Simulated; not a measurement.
**GaBHS+ (quintet): one geometry, many settings**

What do other methods and options give for GaBHS+ (quintet) at this geometry, and how long do they take?

Program: an electronic-structure code, Gaussian basis. Level of theory: the settings change from run to run. These are calculated values, not measurements.

20 further runs of the same task are left out: 1 for a known fault of the program, 9 that didn't finish, 10 set aside as unsound or not needed. Runs told in other sessions of the task aren't counted.

### 1 The system

The geometry is a PBE0/def2-TZVP stationary point (not a proven minimum) of the parent state, kept for this charge and spin. No spin-orbit coupling is included. The filled d shell of Ga may be among the frozen orbitals whatever the setting's name suggests.

4 atoms, charge 1, spin multiplicity 5.

Atoms are counted from 1 here; the program's logs count them from 0.

Bond lengths: B1–S2 1.776 Å, B1–H4 1.198 Å, S2–Ga3 2.250 Å. Angles: S2–B1–H4 121.0°, B1–S2–Ga3 105.2°.

### 2 MP2 on UHF/cc-pVDZ

The input, in.yaml:

```yaml
crystal:
  periodic: [false, false, false]
  atoms:
    - {symbol: B, position_ang: [0.000000, -0.955158, 2.153276]}
    - {symbol: S, position_ang: [0.000000, 0.552577, 1.214954]}
    - {symbol: Ga, position_ang: [0.000000, -0.092497, -0.941065]}
    - {symbol: H, position_ang: [0.000000, -0.935573, 3.350693]}
basis:
  gaussian: {orbitals: cc-pVDZ}
total_charge: 1
magnetization: {spin_polarized: true, initial_magnetization: 4}
correlation: {method: mp2, electrons: outside_noble_gas}
output: {forces: true}
```

Launch:

```bash
> dft run in.yaml --threads 1 --pin off --events-out ev --progress --plain --max-ram 2393MiB
```

Output, shortened:

```text
Functional definition: HF
  name "HF"
  cite "Fock, Z. Phys. 61, 126 (1930) doi:10.1007/BF01340294"
  parent pbe
[...]
692 factors; integrals over basis functions are off by at most 1.3e-3 eV
[...]
mean field -63826.78318049 eV, -2345.5910185357 hartree, gradient 1.8e-6 eV, S^2 6.014635; 12 other end points of the search recorded, 0 dependent functions left out
20 core orbitals not correlated: weight in the atoms' cores, before any rotation towards them, 0.988 or more for the frozen orbitals, at most 0.014 for the correlated occupied ones
reference -63826.78318049 eV, -2345.5910185357 hartree; 8, 4 occupied and 36, 40 virtual orbitals, 692 factors
second order -4.70592066 eV of doubles, -0.00000000 eV of singles
[...]
Total energy: -63831.48910115 eV, -2345.7639579301 hartree
Atom 0 at     0.000000    -0.955158     2.153276 Å, force    -0.000000    -2.369769     1.566333 eV/Å
Atom 1 at     0.000000     0.552577     1.214954 Å, force    -0.000000     3.109767     0.560750 eV/Å
Atom 2 at     0.000000    -0.092497    -0.941065 Å, force     0.000000    -0.677215    -2.018099 eV/Å
Atom 3 at     0.000000    -0.935573     3.350693 Å, force    -0.000000    -0.062783    -0.108984 eV/Å
Dipole moment:    -0.000000     0.004671     0.428515 e Å
```

Run time: 18 s. Hardware: 1 thread of Arm Neoverse V1, shared host.

From the report: ⟨S²⟩ of the determinant 6.015 (pure quintet: 6.00).

### 3 HF (UHF)/cc-pVDZ

in.yaml: that of step 2 with these lines changed.

```diff
@@ -11,3 +11,4 @@
 magnetization: {spin_polarized: true, initial_magnetization: 4}
-correlation: {method: mp2, electrons: outside_noble_gas}
-output: {forces: true}
+hamiltonian: {xc: hf}
+scf: {lower_state_search: light}
+output: {forces: true, orbitals: {seedname: orbitals}}
```

The command is unchanged.

Output, shortened:

```text
Functional definition: HF
  name "HF"
  cite "Fock, Z. Phys. 61, 126 (1930) doi:10.1007/BF01340294"
  parent pbe
[...]
692 factors; integrals over basis functions are off by at most 1.3e-3 eV
[...]
mean field -63826.78318049 eV, -2345.5910185357 hartree, gradient 5.0e-6 eV, S^2 6.014635; 4 other end points of the search recorded, 0 dependent functions left out
[...]
reference -63826.78318049 eV, -2345.5910185357 hartree; 28, 24 occupied and 36, 40 virtual orbitals, 692 factors
Total energy: -63826.78318049 eV, -2345.5910185357 hartree
Atom 0 at     0.000000    -0.955158     2.153276 Å, force    -0.000000    -2.500062     1.992196 eV/Å
Atom 1 at     0.000000     0.552577     1.214954 Å, force     0.000000     3.234480     0.469864 eV/Å
Atom 2 at     0.000000    -0.092497    -0.941065 Å, force     0.000000    -0.657451    -2.079266 eV/Å
Atom 3 at     0.000000    -0.935573     3.350693 Å, force    -0.000000    -0.076967    -0.382794 eV/Å
Dipole moment:     0.000000    -0.042173     0.441826 e Å
```

Run time: 6.5 s. Hardware: 1 thread of Arm Neoverse V1, shared host.

From the report: ⟨S²⟩ of the determinant 6.015 (pure quintet: 6.00).

### 4 CASSCF(4,8)/6-31G

The input, in.yaml:

```yaml
crystal:
  periodic: [false, false, false]
  atoms:
    - {symbol: B, position_ang: [0.000000, -0.955158, 2.153276]}
    - {symbol: S, position_ang: [0.000000, 0.552577, 1.214954]}
    - {symbol: Ga, position_ang: [0.000000, -0.092497, -0.941065]}
    - {symbol: H, position_ang: [0.000000, -0.935573, 3.350693]}
basis:
  gaussian: {orbitals: 6-31G}
total_charge: 1
magnetization: {spin_polarized: false, initial_magnetization: 4}
correlation: {active_space: {window: {electrons: 4, orbitals: 8}, states: [{multiplicity: 5, weights: [0.5, 0.5, 0.5, 1]}], root: 0}}
output: {forces: true}
```

The command is unchanged.

Output, shortened:

```text
Functional definition: HF
  name "HF"
  cite "Fock, Z. Phys. 61, 126 (1930) doi:10.1007/BF01340294"
  parent pbe
[...]
969 factors; integrals over basis functions are off by at most 1.2e-7 eV
[...]
mean field -63816.86210634 eV, -2345.2264257852 hartree, gradient 2.5e-6 eV, S^2 6.000000; 13 other end points of the search recorded, 0 dependent functions left out
reference -63816.86210634 eV, -2345.2264257852 hartree; 28, 24 occupied and 25, 29 virtual orbitals, 969 factors
state -63816.78991685 eV, -2345.2237728703 hartree
state -63816.75837376 eV, -2345.2226136832 hartree
state -63815.05512856 eV, -2345.1600205768 hartree
state -63814.83456101 eV, -2345.1519148686 hartree
[...]
Total energy: -63816.78991685 eV, -2345.2237728703 hartree
Atom 0 at     0.000000    -0.955158     2.153276 Å, force    -0.000000    -3.040974     3.040184 eV/Å
Atom 1 at     0.000000     0.552577     1.214954 Å, force     0.000000     3.943591     0.580871 eV/Å
Atom 2 at     0.000000    -0.092497    -0.941065 Å, force    -0.000000    -0.744172    -2.837515 eV/Å
Atom 3 at     0.000000    -0.935573     3.350693 Å, force     0.000000    -0.158445    -0.783539 eV/Å
Dipole moment:    -0.000000    -0.155386     0.397565 e Å
```

It took 44 s on 1 thread of Arm Neoverse V1, shared host.

From the report: 70 determinants; active occupations (of the averaged states) 1.00, 1.00, 0.63, 0.57, 0.44, 0.36, 0.00, 0.00.

### 5 MP2 on UHF/cc-pVDZ

The input, in.yaml:

```yaml
crystal:
  periodic: [false, false, false]
  atoms:
    - {symbol: B, position_ang: [0.000000, -0.955158, 2.153276]}
    - {symbol: S, position_ang: [0.000000, 0.552577, 1.214954]}
    - {symbol: Ga, position_ang: [0.000000, -0.092497, -0.941065]}
    - {symbol: H, position_ang: [0.000000, -0.935573, 3.350693]}
basis:
  gaussian: {orbitals: cc-pVDZ, fitting: {mean_field: def2-universal-jkfit}}
total_charge: 1
magnetization: {spin_polarized: true, initial_magnetization: 4}
correlation: {method: mp2, electrons: valence}
```

Launched as before.

Output, shortened:

```text
Functional definition: HF
  name "HF"
  cite "Fock, Z. Phys. 61, 126 (1930) doi:10.1007/BF01340294"
  parent pbe
[...]
487 factors; integrals over basis functions are off by at most 2.8e-1 eV
[...]
mean field -63826.77994323 eV, -2345.5908995683 hartree, gradient 9.3e-7 eV, S^2 6.014635; 12 other end points of the search recorded, 0 dependent functions left out
15 core orbitals not correlated: weight in the atoms' cores, before any rotation towards them, 1.000 or more for the frozen orbitals, at most 0.000 for the correlated occupied ones
reference -63826.77994323 eV, -2345.5908995683 hartree; 13, 9 occupied and 36, 40 virtual orbitals, 487 factors
second order -5.12724036 eV of doubles, -0.00000000 eV of singles
Total energy: -63831.90718359 eV, -2345.7793221761 hartree
```

Run time: 15 s. Hardware: 1 thread of Arm Neoverse V1, shared host.

From the report: ⟨S²⟩ of the determinant 6.015 (pure quintet: 6.00).

### 6 NEVPT2(4,5)/6-31G

The input, in.yaml:

```yaml
crystal:
  periodic: [false, false, false]
  atoms:
    - {symbol: B, position_ang: [0.000000, -0.955158, 2.153276]}
    - {symbol: S, position_ang: [0.000000, 0.552577, 1.214954]}
    - {symbol: Ga, position_ang: [0.000000, -0.092497, -0.941065]}
    - {symbol: H, position_ang: [0.000000, -0.935573, 3.350693]}
basis:
  gaussian: {orbitals: 6-31G}
total_charge: 1
magnetization: {spin_polarized: false, initial_magnetization: 4}
correlation: {method: sc_nevpt2, electrons: outside_noble_gas, active_space: {window: {electrons: 4, orbitals: 5}}}
```

Launched as before.

Output, shortened:

```text
Functional definition: HF
  name "HF"
  cite "Fock, Z. Phys. 61, 126 (1930) doi:10.1007/BF01340294"
  parent pbe
[...]
552 factors; integrals over basis functions are off by at most 3.3e-4 eV
[...]
mean field -63816.86177571 eV, -2345.2264136348 hartree, gradient 5.2e-6 eV, S^2 6.000000; 12 other end points of the search recorded, 0 dependent functions left out
reference -63816.86121705 eV, -2345.2263931046 hartree; 28, 24 occupied and 25, 29 virtual orbitals, 552 factors
state -63816.86177571 eV, -2345.2264136348 hartree
state -63816.86177571 eV, -2345.2264136348 hartree; corrected -63818.92454183 eV, -2345.3022188916 hartree
WARN: 1 active orbitals are nearly empty or full. The corrections depend on them more than the energy does, and are more stable in an active space without them
Total energy: -63818.92454183 eV, -2345.3022188916 hartree
```

Wall time 24 s (1 thread of Arm Neoverse V1, shared host).

From the report: 5 determinants; active occupations 1.00, 1.00, 1.00, 1.00, 0.00. The report marks this result as in doubt.

### 7 All runs side by side

Where basis and cores are those of an earlier UCCSDT(Q)/cc-pVDZ run (-63832.7039 eV), and the records show the same count of frozen orbitals and kind of state, the miss against it is given; a blank cell means that this couldn't be shown. † marks a result that the program doubts.

```csv
level,correlated,functions,energy (eV),from UCCSDT(Q) (meV),time
MP2 on UHF/cc-pVDZ,outside noble gas,64,-63831.4891,1214.8,18 s
HF (UHF)/cc-pVDZ,,64,-63826.7832,5920.7,6.5 s
"CASSCF(4,8)/6-31G (lowest root of an average)",,53,-63816.7899,,44 s
MP2 on UHF/cc-pVDZ,valence,64,-63831.9072,,15 s
"NEVPT2(4,5)/6-31G †",outside noble gas,53,-63818.9245,,24 s
```

### 8 What came out

| quantity | value |
| --- | --- |
| runs | 5 |
| quickest | HF (UHF)/cc-pVDZ, 6.5 s |
| slowest | CASSCF(4,8)/6-31G (lowest root of an average), 44 s |

In words: Total energies in different bases, with other cores or another treatment of relativity can't be set against each other. «valence» and «outside noble gas» are the program's key words; the logs give how many orbitals each freezes, and for Ga to Kr the 3d shell needn't follow the word's plain sense. CASSCF(4,8)/6-31G (lowest root of an average) took 7 times as long as HF (UHF)/cc-pVDZ; the jobs differ in more than the method. Hartree-Fock, CASSCF and CASCI lack dynamic correlation by design.
